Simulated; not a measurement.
# HF on a Si(100) slab cut from the Fd-3m phase: bond length against height over the surface, part 3 of 4

How does the energy of HF on a Si(100) slab cut from the Fd-3m phase (16 atoms of substrate and one adsorbate in a 2 × 2 cell) change over two coordinates at once? A grid of runs gives the map.

DFT PBE, scalar-relativistic, plane waves, PAW. The steps go on from the part before.

## (7) Grid point (2.830 Å, 0.80 Å)

File input.yaml:

```yaml
crystal:
  lattice:
    - [7.7354122308, 0.0, 0.0]
    - [0.0, 7.7354122308, 0.0]
    - [0.0, 0.0, 22.1119220869]
  atoms:
    - { symbol: Si, position: [0.0, 0.25, 0.1808978878] }
    - { symbol: Si, position: [0.0, 0.75, 0.1808978878] }
    - { symbol: Si, position: [0.5, 0.25, 0.1808978878] }
    - { symbol: Si, position: [0.5, 0.75, 0.1808978878] }
    - { symbol: Si, position: [0.0, 0.0, 0.2427396673] }
    - { symbol: Si, position: [0.0, 0.5, 0.2427396673] }
    - { symbol: Si, position: [0.5, 0.0, 0.2427396673] }
    - { symbol: Si, position: [0.5, 0.5, 0.2427396673] }
    - { symbol: Si, position: [0.25, 0.0, 0.3062012269] }
    - { symbol: Si, position: [0.25, 0.5, 0.3062012269] }
    - { symbol: Si, position: [0.75, 0.0, 0.3062012269] }
    - { symbol: Si, position: [0.75, 0.5, 0.3062012269] }
    - { symbol: Si, position: [0.25, 0.25, 0.3668573928] }
    - { symbol: Si, position: [0.25, 0.75, 0.3668573928] }
    - { symbol: Si, position: [0.75, 0.25, 0.3668573928] }
    - { symbol: Si, position: [0.75, 0.75, 0.3668573928] }
    - { symbol: F, position: [0.0670750365, 0.25, 0.4030369704] }
    - { symbol: H, position: [0.4329249635, 0.25, 0.4030369704] }
basis:
  ecutwfc: 420
kpoints:
  mp_grid: { grid: [4, 4, 1] }
hamiltonian:
  xc: pbe
scf:
  occupations: { method: gaussian, width: 0.05 }
output:
  forces: true
  eigenvalues: true
efield:
  axis: 3
  dipole_correction: true
  ramp_width: 0.04
```

Started as:

```console
$ dft run input.yaml --threads 1 --pin off --max-ram 3072MiB --backend cpu --events-out ev --progress --plain --runs-dir out
```

The log of the run:

```text
Warning: RAYON_NUM_THREADS=1 ignored (pool sized by the plan → 1); use --threads N
Engine: dft, x86_64-unknown-linux-gnu
Pseudopotentials: kind: paw
Pseudopotential: Si, paw, valence charge 4, recommended cutoff 420 eV (normal), Si.paw
Pseudopotential: F, paw, valence charge 7, recommended cutoff 420 eV (normal), F.paw
Pseudopotential: H, paw, valence charge 1, recommended cutoff 420 eV (normal), H.paw
Functional definition: PBE
  parameter kappa = 0.804
  parameter beta = 0.06672455060314922
  exchange = pbe_x(kappa = kappa, mu = beta*pi^2/3)
  correlation = pbe_c(beta = beta)
Crystal: 18 atoms, lattice volume = 1323.102 Å³
Basis set: ecut = 420 eV, 25797 PW (Γ), exchange–correlation on 108×108×300 points (8 copies of the dense FFT grid, shifted against one another)
Bands: 54, of which v1, the nominal top of the filled ones, is band 36 counted from 1 (35 counted from 0)
Symmetry: 2 space group operations
Space group: Pm (ITA 6), of the structure as read, at distance tolerance 1.1e-4 Å
k-points: 9 of 16 (time reversal used)
Non-local potential: Si, projectors of the file, l = 0: 2, l = 1: 2, l = 2: 2
Non-local potential: F, projectors of the file, l = 0: 2, l = 1: 2, l = 2: 1
Non-local potential: H, projectors of the file, l = 0: 2, l = 1: 1
PAW form: soft (Blöchl's): semilocal exchange-correlation on the pseudo side does not see the compensation charge
PAW one-centre angular grid: Si, 110 points (default); XC on 64 Gauss nodes
PAW one-centre angular grid: F, 110 points (default); XC on 64 Gauss nodes
PAW one-centre angular grid: H, 110 points (default); XC on 64 Gauss nodes
Initial density: superposition of atomic densities (neutral atoms: chi_scale 0, normalization atom), corrected by the library's trained network
Initial wavefunctions: pseudopotential atomic-orbital guess
Functional: x = pbe(κ = 0.804, μ = 0.2195149727645171), c = pbe(β = 0.06672455060314922)
SCF iter   1: F=—  HF=-10984.640788 eV  |F-HF|=—  |Δ(HF+E_count)|=         —  Δρ=2.41e-3  dr2=2.61e-1  ethr=1.77e-3  p=0.086 e·Å  D=1.18e-2 V/Å  ΔV_dip=-0.26 eV  dr2_dipole=1.98e-2  V_vac-E_F(+/−)=4.99/5.25 eV  ⟨swp⟩=9.2  Hψ=2843  notcnv=0  defer=33
efield: sawtooth ramp at fractional position 0.7720 (placed from the atoms, in the widest stretch of the axis that holds none; the zero of the levels goes with the place), width 0.0400; the density the first Hamiltonian is built on has a dipole p = 0.086 e·Å; the dipole correction subtracts the counter field D = 1.18e-2 V/Å, which shifts the + side's vacuum level by -0.26 eV against the − side's; the planar-averaged density in the ramp window peaks in size at 4.6e-6 e/Å³
preconditioner: auto → LDOS  [metal: Δε(μ)=0.013 eV  Ē_g=7.091 eV  σ=0.050 eV  W_gap=0.15  n_scr=102 (ndim 8)  ℏωp=8.5 eV  f_vac=0.615  D(μ)=8.11/eV (n_scr^D=26)  β→1.0]
SCF iter   2: F=—  HF=-10984.608635 eV  |F-HF|=—  |Δ(HF+E_count)|=   3.22e-2  Δρ=1.21e-3  dr2=5.91e-2  ethr=3.63e-4  p=0.113 e·Å  D=1.54e-2 V/Å  ΔV_dip=-0.34 eV  dr2_dipole=8.09e-4  V_vac-E_F(+/−)=5.02/5.36 eV  ⟨swp⟩=3.6  Hψ=882  notcnv=0  defer=104
SCF iter   3: F=—  HF=-10984.603181 eV  |F-HF|=—  |Δ(HF+E_count)|=   5.45e-3  Δρ=3.69e-4  dr2=7.04e-3  ethr=8.21e-5  p=0.102 e·Å  D=1.40e-2 V/Å  ΔV_dip=-0.31 eV  dr2_dipole=8.72e-5  V_vac-E_F(+/−)=5.03/5.34 eV  ⟨swp⟩=2.0  Hψ=607  notcnv=0  defer=104
SCF iter   4: F=—  HF=-10984.602750 eV  |F-HF|=—  |Δ(HF+E_count)|=   4.31e-4  Δρ=1.30e-4  dr2=7.18e-4  ethr=9.78e-6  p=0.102 e·Å  D=1.40e-2 V/Å  ΔV_dip=-0.31 eV  dr2_dipole=3.12e-5  V_vac-E_F(+/−)=5.03/5.34 eV  ⟨swp⟩=2.0  Hψ=607  notcnv=0  defer=104
SCF iter   5: F=—  HF=-10984.602729 eV  |F-HF|=—  |Δ(HF+E_count)|=   2.07e-5  Δρ=3.94e-5  dr2=3.33e-5  ethr=9.97e-7  p=0.103 e·Å  D=1.41e-2 V/Å  ΔV_dip=-0.31 eV  dr2_dipole=9.32e-7  V_vac-E_F(+/−)=5.03/5.34 eV  ⟨swp⟩=2.0  Hψ=677  notcnv=0  defer=104
SCF iter   6: F=—  HF=-10984.602895 eV  |F-HF|=—  |Δ(HF+E_count)|=   1.65e-4  Δρ=1.85e-5  dr2=8.43e-6  ethr=4.63e-8  p=0.103 e·Å  D=1.41e-2 V/Å  ΔV_dip=-0.31 eV  dr2_dipole=2.75e-7  V_vac-E_F(+/−)=5.03/5.35 eV  ⟨swp⟩=2.0  Hψ=762  notcnv=0  defer=104
SCF iter   7: F=—  HF=-10984.602897 eV  |F-HF|=—  |Δ(HF+E_count)|=   2.31e-6  Δρ=7.13e-6  dr2=7.48e-7  ethr=1.17e-8  p=0.103 e·Å  D=1.41e-2 V/Å  ΔV_dip=-0.31 eV  dr2_dipole=5.43e-9  V_vac-E_F(+/−)=5.03/5.34 eV  ⟨swp⟩=2.0  Hψ=715  notcnv=0  defer=104
SCF iter   8: F=—  HF=-10984.602898 eV  |F-HF|=—  |Δ(HF+E_count)|=   6.58e-7  Δρ=3.25e-6  dr2=1.16e-7  ethr=1.39e-10  p=0.103 e·Å  D=1.41e-2 V/Å  ΔV_dip=-0.31 eV  dr2_dipole=8.85e-13  V_vac-E_F(+/−)=5.03/5.34 eV  ⟨swp⟩=19.2  Hψ=3332  notcnv=0
SCF iter   9: F=-10984.602898 eV  HF=-10984.602898 eV  |F-HF|=3.21e-8  |Δ(HF+E_count)|=   1.42e-7  Δρ=8.17e-7  dr2=1.12e-8  ethr=1.39e-10  p=0.103 e·Å  D=1.41e-2 V/Å  ΔV_dip=-0.31 eV  dr2_dipole=3.01e-10  V_vac-E_F(+/−)=5.03/5.34 eV  ⟨swp⟩=5.7  Hψ=1655  notcnv=0
SCF 1 converged in 9 iterations: F = -10984.602898 eV  dr2 = 1.12e-8
SCF converged after 9 iterations
Free energy (F): -10984.602898 eV
Harris-Foulkes:  -10984.602898 eV  (|F-HF|=3.21e-8)
Internal energy: -10984.594028 eV  (E = F + TS)
E sigma→0 (E₀):  -10984.598463 eV
Entropy (-TS):   -0.008870 eV (-0.493 meV/atom)
Fermi energy:    -2.324678 eV
Dipole field:    D = 0.014060 V/Å  (p = 0.102803 e·Å, saw-weighted, corrected)
Work function:   Φ+ = 5.0339 eV   Φ− = 5.3448 eV
Levels:          The Fermi level and band energies are counted from a zero that moves with the ramp; work functions are not
--- Per-component energies (eV) ---
  E_band       = -539.867513
  E_kinetic    = 830.055681
  E_local      = -16549.527974  (includes V_loc(G=0)·N_el)
  E_nonlocal   = 490.244634
  E_hartree    = 7812.492581
  E_xc         = -952.999664
  E_vxc        = -835.277280  (∫ρ·V_xc dr)
  E_paw        = -8399.331226  (= ΣΔE_a)
  E_vpaw       = -100.424592  (= ΣTr[D̂ρ^β])
  E_aug_tail   = 0.001074  (compensation charges beyond the density's cutoff)
  E_efield     = 0.000723  (sawtooth field / dipole correction)
  E_vefield    = 0.079236  (∫n·V_field dr)
  E_ewald      = 5784.470144
  E_smearing   = -0.008870  (= −TS)
  E_closure    = -0.000000  (closes the sum)
  Σ components = -10984.602898   (vs F -10984.602898, Δ=0.00e0)
--- Forces (eV/Å), atoms counted from 1 ---
  atom   1  Si     0.14351372     0.00000000     0.27713193
  atom   2  Si    -0.24805043     0.00000000     0.04596390
  atom   3  Si    -0.15436443     0.00000000     0.24383110
  atom   4  Si     0.24256687     0.00000000    -0.01735522
  atom   5  Si     0.05927278    -0.15864421    -0.15349596
  atom   6  Si     0.05927278     0.15864421    -0.15349596
  atom   7  Si    -0.06376057    -0.09702448    -0.04752914
  atom   8  Si    -0.06376057     0.09702448    -0.04752914
  atom   9  Si     0.07327107    -0.30991817    -0.03025243
  atom  10  Si     0.07327107     0.30991817    -0.03025243
  atom  11  Si     0.02908194    -0.18928822    -0.06661380
  atom  12  Si     0.02908194     0.18928822    -0.06661380
  atom  13  Si     1.53760702     0.00000000    -0.73998596
  atom  14  Si    -0.00636127     0.00000000    -0.05959240
  atom  15  Si    -0.46181029     0.00000000     0.15012676
  atom  16  Si     0.03005782     0.00000000     0.10793383
  atom  17  F     -0.25775732     0.00000000     0.81841359
  atom  18  H     -1.02113282     0.00000000    -0.23066657
  max |Σ_I F_I| component: 1.83e-5 eV/Å
--- Band table (eV; the first three rows and the last of 9) ---
  k-point 0: bands = ["-27.9812", "-13.1944", "-12.1032", "-11.7698", "-11.4551", "-11.1941", "-10.7165", "-9.9633", "-9.8824", "-9.7151", "-9.2439", "-8.9685", "-8.8878", "-8.8556", "-8.6714", "-7.9778", "-7.9557", "-7.3469", "-7.2622", "-5.6727", "-5.2798", "-5.2110", "-4.5030", "-4.2881", "-4.1586", "-4.0958", "-3.7507", "-3.7120", "-3.6372", "-3.3874", "-3.3090", "-3.1607", "-3.1358", "-2.9003", "-2.8043", "-2.2729", "-2.0810", "-1.9709", "-1.6870", "-1.3619", "-0.8128", "-0.6417", "-0.4503", "0.0494", "0.1055", "0.2869", "0.3104", "0.4608", "0.4695", "0.5498", "0.6609", "1.3165", "1.4800", "1.6102"]
  k-point 1: bands = ["-27.9812", "-13.0692", "-12.1841", "-11.9887", "-11.3192", "-11.0916", "-10.7689", "-10.2805", "-10.1494", "-9.7902", "-9.4386", "-8.9561", "-8.7700", "-8.1957", "-8.1428", "-8.0749", "-7.3994", "-7.2558", "-7.2516", "-5.7585", "-5.4386", "-5.3303", "-4.9748", "-4.8853", "-4.4087", "-4.1979", "-4.0577", "-3.9778", "-3.4642", "-3.3729", "-3.2626", "-3.2471", "-3.1464", "-2.8254", "-2.7855", "-2.5305", "-2.2452", "-2.0755", "-1.7806", "-1.4252", "-0.7005", "-0.3614", "0.0493", "0.1486", "0.2769", "0.4406", "0.7364", "0.9057", "1.1436", "1.2304", "1.4293", "1.4935", "1.5512", "1.5998"]
  k-point 2: bands = ["-27.9812", "-12.7558", "-12.6472", "-11.9242", "-11.0544", "-10.9481", "-10.8839", "-10.7217", "-10.4326", "-10.0417", "-8.9973", "-8.8145", "-8.6640", "-8.4138", "-7.5695", "-7.5138", "-7.4810", "-7.3645", "-6.3413", "-5.8882", "-5.6148", "-5.3804", "-5.3233", "-5.2720", "-5.1949", "-5.0642", "-4.5336", "-3.7606", "-3.7561", "-2.9920", "-2.9894", "-2.9569", "-2.9364", "-2.7679", "-2.6460", "-2.4181", "-2.3537", "-2.3048", "-2.2805", "-1.6787", "-0.5417", "-0.1830", "-0.0531", "-0.0424", "0.5074", "0.8024", "1.1086", "1.1206", "1.3301", "1.6046", "1.7251", "1.7343", "1.7779", "1.9521"]
  k-point 8: bands = ["-27.9812", "-12.5018", "-12.2108", "-12.1771", "-12.1512", "-11.4044", "-10.4431", "-10.3669", "-10.3195", "-9.8072", "-8.9491", "-8.7936", "-8.2463", "-8.1086", "-8.0894", "-8.0882", "-6.9005", "-6.4368", "-6.4242", "-6.3122", "-5.4335", "-5.3142", "-5.2790", "-5.2299", "-5.1814", "-5.1616", "-5.1062", "-5.0550", "-4.5467", "-2.8873", "-2.8507", "-2.7520", "-2.6989", "-2.6393", "-2.6117", "-2.5841", "-1.7924", "-1.7555", "-1.7028", "-1.6312", "-1.3753", "-1.3514", "-1.1772", "0.2418", "1.3555", "1.5684", "1.6198", "1.6643", "1.7774", "2.0477", "2.1436", "2.1723", "2.2013", "2.2253"]
```

It took 21 s on 1 thread of AMD EPYC 9R45 (Zen 5), shared host; peak memory 1.3 GiB.

Read from this run: work function 5.03 eV (top face), 5.34 eV (bottom face); dipole along +c 0.103 e·Å per cell.

## (8) Grid point (1.361 Å, 1.12 Å)

Edit input.yaml of step 7 so:

```diff
@@ -22,4 +22,4 @@
     - { symbol: Si, position: [0.75, 0.75, 0.3668573928] }
-    - { symbol: F, position: [0.0670750365, 0.25, 0.4030369704] }
-    - { symbol: H, position: [0.4329249635, 0.25, 0.4030369704] }
+    - { symbol: F, position: [0.1620279592, 0.25, 0.4175088014] }
+    - { symbol: H, position: [0.3379720408, 0.25, 0.4175088014] }
 basis:
```

Started as:

```console
$ dft run input.yaml --threads 1 --pin off --max-ram 3072MiB --backend cpu --events-out ev --progress --plain --runs-dir out
```

The log of the run:

```text
Warning: RAYON_NUM_THREADS=1 ignored (pool sized by the plan → 1); use --threads N
[... 10 set-up lines as earlier in the session ...]
Crystal: 18 atoms, lattice volume = 1323.102 Å³
Basis set: ecut = 420 eV, 25797 PW (Γ), exchange–correlation on 108×108×300 points (8 copies of the dense FFT grid, shifted against one another)
Bands: 54, of which v1, the nominal top of the filled ones, is band 36 counted from 1 (35 counted from 0)
[... 2 set-up lines as earlier in the session ...]
k-points: 9 of 16 (time reversal used)
[... 10 set-up lines as earlier in the session ...]
SCF iter   1: F=—  HF=-10978.812792 eV  |F-HF|=—  |Δ(HF+E_count)|=         —  Δρ=2.82e-3  dr2=2.37e-1  ethr=1.77e-3  p=0.242 e·Å  D=3.30e-2 V/Å  ΔV_dip=-0.73 eV  dr2_dipole=2.72e-2  V_vac-E_F(+/−)=4.56/5.29 eV  ⟨swp⟩=9.1  Hψ=2913  notcnv=0  defer=22
efield: sawtooth ramp at fractional position 0.7792 (placed from the atoms, in the widest stretch of the axis that holds none; the zero of the levels goes with the place), width 0.0400; the density the first Hamiltonian is built on has a dipole p = 0.242 e·Å; the dipole correction subtracts the counter field D = 3.30e-2 V/Å, which shifts the + side's vacuum level by -0.73 eV against the − side's; the planar-averaged density in the ramp window peaks in size at 5.0e-6 e/Å³
preconditioner: auto → LDOS  [metal: Δε(μ)=0.029 eV  Ē_g=7.212 eV  σ=0.050 eV  W_gap=0.32  n_scr=102 (ndim 8)  ℏωp=8.5 eV  f_vac=0.613  D(μ)=7.39/eV (n_scr^D=26)  β→1.0]
SCF iter   2: F=—  HF=-10978.786111 eV  |F-HF|=—  |Δ(HF+E_count)|=   2.67e-2  Δρ=1.41e-3  dr2=6.41e-2  ethr=3.29e-4  p=0.081 e·Å  D=1.11e-2 V/Å  ΔV_dip=-0.24 eV  dr2_dipole=3.83e-3  V_vac-E_F(+/−)=5.07/5.31 eV  ⟨swp⟩=2.9  Hψ=984  notcnv=0  defer=100
SCF iter   3: F=—  HF=-10978.779269 eV  |F-HF|=—  |Δ(HF+E_count)|=   6.84e-3  Δρ=4.59e-4  dr2=6.38e-3  ethr=8.90e-5  p=0.096 e·Å  D=1.32e-2 V/Å  ΔV_dip=-0.29 eV  dr2_dipole=5.35e-5  V_vac-E_F(+/−)=5.02/5.31 eV  ⟨swp⟩=2.0  Hψ=753  notcnv=0  defer=100
SCF iter   4: F=—  HF=-10978.778931 eV  |F-HF|=—  |Δ(HF+E_count)|=   3.38e-4  Δρ=1.73e-4  dr2=7.25e-4  ethr=8.85e-6  p=0.089 e·Å  D=1.22e-2 V/Å  ΔV_dip=-0.27 eV  dr2_dipole=8.34e-8  V_vac-E_F(+/−)=5.04/5.31 eV  ⟨swp⟩=2.0  Hψ=710  notcnv=0  defer=100
SCF iter   5: F=—  HF=-10978.778939 eV  |F-HF|=—  |Δ(HF+E_count)|=   7.75e-6  Δρ=5.01e-5  dr2=7.90e-5  ethr=1.01e-6  p=0.087 e·Å  D=1.19e-2 V/Å  ΔV_dip=-0.26 eV  dr2_dipole=5.07e-6  V_vac-E_F(+/−)=5.05/5.31 eV  ⟨swp⟩=2.0  Hψ=698  notcnv=0  defer=100
SCF iter   6: F=—  HF=-10978.779091 eV  |F-HF|=—  |Δ(HF+E_count)|=   1.52e-4  Δρ=2.01e-5  dr2=1.01e-5  ethr=1.10e-7  p=0.087 e·Å  D=1.18e-2 V/Å  ΔV_dip=-0.26 eV  dr2_dipole=1.05e-7  V_vac-E_F(+/−)=5.05/5.31 eV  ⟨swp⟩=2.0  Hψ=759  notcnv=0  defer=100
SCF iter   7: F=—  HF=-10978.779094 eV  |F-HF|=—  |Δ(HF+E_count)|=   3.02e-6  Δρ=5.31e-6  dr2=9.20e-7  ethr=1.40e-8  p=0.087 e·Å  D=1.18e-2 V/Å  ΔV_dip=-0.26 eV  dr2_dipole=7.41e-8  V_vac-E_F(+/−)=5.05/5.31 eV  ⟨swp⟩=2.0  Hψ=695  notcnv=0  defer=100
SCF iter   8: F=-10978.779095 eV  HF=-10978.779095 eV  |F-HF|=1.47e-7  |Δ(HF+E_count)|=   9.57e-7  Δρ=1.88e-6  dr2=9.04e-8  ethr=1.39e-10  p=0.087 e·Å  D=1.18e-2 V/Å  ΔV_dip=-0.26 eV  dr2_dipole=3.36e-9  V_vac-E_F(+/−)=5.05/5.31 eV  ⟨swp⟩=17.6  Hψ=3349  notcnv=0
SCF 1 converged in 8 iterations: F = -10978.779095 eV  dr2 = 9.04e-8
SCF converged after 8 iterations
Free energy (F): -10978.779095 eV
Harris-Foulkes:  -10978.779095 eV  (|F-HF|=1.47e-7)
Internal energy: -10978.768262 eV  (E = F + TS)
E sigma→0 (E₀):  -10978.773679 eV
Entropy (-TS):   -0.010834 eV (-0.602 meV/atom)
Fermi energy:    -2.329275 eV
Dipole field:    D = 0.011867 V/Å  (p = 0.086769 e·Å, saw-weighted, corrected)
Work function:   Φ+ = 5.0508 eV   Φ− = 5.3132 eV
Levels:          The Fermi level and band energies are counted from a zero that moves with the ramp; work functions are not
--- Per-component energies (eV) ---
  E_band       = -554.356857
  E_kinetic    = 845.495152
  E_local      = -16422.767452  (includes V_loc(G=0)·N_el)
  E_nonlocal   = 497.410234
  E_hartree    = 7734.180860
  E_xc         = -956.013397
  E_vxc        = -839.053605  (∫ρ·V_xc dr)
  E_paw        = -8402.608377  (= ΣΔE_a)
  E_vpaw       = -103.978477  (= ΣTr[D̂ρ^β])
  E_aug_tail   = 0.000901  (compensation charges beyond the density's cutoff)
  E_efield     = 0.000515  (sawtooth field / dipole correction)
  E_vefield    = 0.173013  (∫n·V_field dr)
  E_ewald      = 5725.533301
  E_smearing   = -0.010834  (= −TS)
  E_closure    = -0.000000  (closes the sum)
  Σ components = -10978.779095   (vs F -10978.779095, Δ=0.00e0)
--- Forces (eV/Å), atoms counted from 1 ---
  atom   1  Si     0.13955782     0.00000000     0.27214564
  atom   2  Si    -0.20541984     0.00000000     0.09103493
  atom   3  Si    -0.14456870     0.00000000     0.24125889
  atom   4  Si     0.20638144     0.00000000     0.06185966
  atom   5  Si     0.00554137    -0.15641424    -0.17598955
  atom   6  Si     0.00554137     0.15641424    -0.17598955
  atom   7  Si    -0.07142387    -0.08368341    -0.11991428
  atom   8  Si    -0.07142387     0.08368341    -0.11991428
  atom   9  Si    -0.05873608    -0.27775174    -0.09095616
  atom  10  Si    -0.05873608     0.27775174    -0.09095616
  atom  11  Si    -0.04794721    -0.04521159    -0.00484637
  atom  12  Si    -0.04794721     0.04521159    -0.00484637
  atom  13  Si    11.24297282     0.00000000   -22.98955923
  atom  14  Si    -0.00135007     0.00000000    -0.10244530
  atom  15  Si    -0.15767082     0.00000000     0.00563656
  atom  16  Si     0.02749578     0.00000000     0.07846297
  atom  17  F    -19.50827501     0.00000000    20.45346047
  atom  18  H      8.74605181     0.00000000     2.67146161
  max |Σ_I F_I| component: 9.65e-5 eV/Å
--- Band table (eV; the first three rows and the last of 9) ---
  k-point 0: bands = ["-30.9513", "-13.2655", "-12.9415", "-12.0232", "-11.7945", "-11.4569", "-11.4016", "-11.0906", "-10.8542", "-9.8097", "-9.7216", "-9.7061", "-9.1221", "-8.8853", "-8.6625", "-8.1264", "-7.6572", "-7.3912", "-7.1138", "-5.2324", "-5.1961", "-4.4818", "-4.4309", "-4.2604", "-4.1309", "-4.0715", "-3.7665", "-3.7009", "-3.6240", "-3.3002", "-3.2816", "-3.2548", "-3.1696", "-2.8610", "-2.7118", "-2.2767", "-2.0584", "-2.0336", "-1.6691", "-1.3836", "-0.8335", "-0.6259", "-0.4758", "-0.0069", "0.1425", "0.3057", "0.3523", "0.4587", "0.4912", "0.5670", "0.6088", "1.3330", "1.3824", "1.8135"]
  k-point 1: bands = ["-30.9513", "-13.1932", "-12.8915", "-12.1633", "-11.9588", "-11.3229", "-11.3092", "-11.1231", "-10.6970", "-10.2824", "-10.2397", "-9.6160", "-9.2718", "-8.2098", "-8.1733", "-7.7586", "-7.3742", "-7.3132", "-7.0329", "-5.3936", "-5.3776", "-5.0921", "-4.8712", "-4.5889", "-4.3406", "-4.2221", "-3.9981", "-3.6739", "-3.4514", "-3.3607", "-3.2509", "-3.2430", "-3.1506", "-2.8990", "-2.7332", "-2.5330", "-2.2941", "-2.0596", "-1.7761", "-1.5080", "-0.7445", "-0.3609", "0.0394", "0.1565", "0.3092", "0.3690", "0.8184", "0.9031", "1.1727", "1.3380", "1.4656", "1.5006", "1.5534", "1.5865"]
  k-point 2: bands = ["-30.9513", "-13.1227", "-12.6486", "-12.6115", "-11.9522", "-11.2900", "-10.9383", "-10.8984", "-10.8509", "-10.8306", "-10.3551", "-10.1392", "-8.4458", "-8.3207", "-7.5551", "-7.5291", "-7.5022", "-7.1193", "-5.8865", "-5.8811", "-5.3853", "-5.3611", "-5.2985", "-5.2279", "-5.1402", "-5.1334", "-3.8249", "-3.7488", "-3.6538", "-2.9926", "-2.9818", "-2.9734", "-2.9318", "-2.7549", "-2.6554", "-2.3934", "-2.3575", "-2.3020", "-2.2770", "-1.8739", "-0.5479", "-0.2674", "-0.0629", "-0.0356", "0.4978", "0.9125", "1.0547", "1.1896", "1.4519", "1.6163", "1.7403", "1.7579", "1.9303", "1.9852"]
  k-point 8: bands = ["-30.9513", "-13.1105", "-12.2960", "-12.1990", "-12.1459", "-12.1369", "-11.7128", "-11.1016", "-10.3779", "-10.3250", "-10.2455", "-9.9459", "-8.1396", "-8.1204", "-8.1033", "-7.6934", "-6.4245", "-6.4194", "-6.4079", "-6.2730", "-5.2836", "-5.2568", "-5.2408", "-5.1867", "-5.1674", "-5.1590", "-5.0452", "-4.9971", "-3.7410", "-2.8833", "-2.8606", "-2.7910", "-2.6919", "-2.6434", "-2.6028", "-2.6012", "-1.8550", "-1.7424", "-1.6818", "-1.6258", "-1.3792", "-1.3717", "-1.3431", "-0.0866", "1.4880", "1.6413", "1.6806", "1.7305", "1.9745", "2.1091", "2.1661", "2.1922", "2.2128", "2.2478"]
```

Run time: 17 s. Hardware: 1 thread of AMD EPYC 9R45 (Zen 5), shared host; peak memory 1.3 GiB.

This gives work function 5.05 eV (top face), 5.31 eV (bottom face); dipole along +c 0.087 e·Å per cell.

(Part 3 of 4 ends here.)
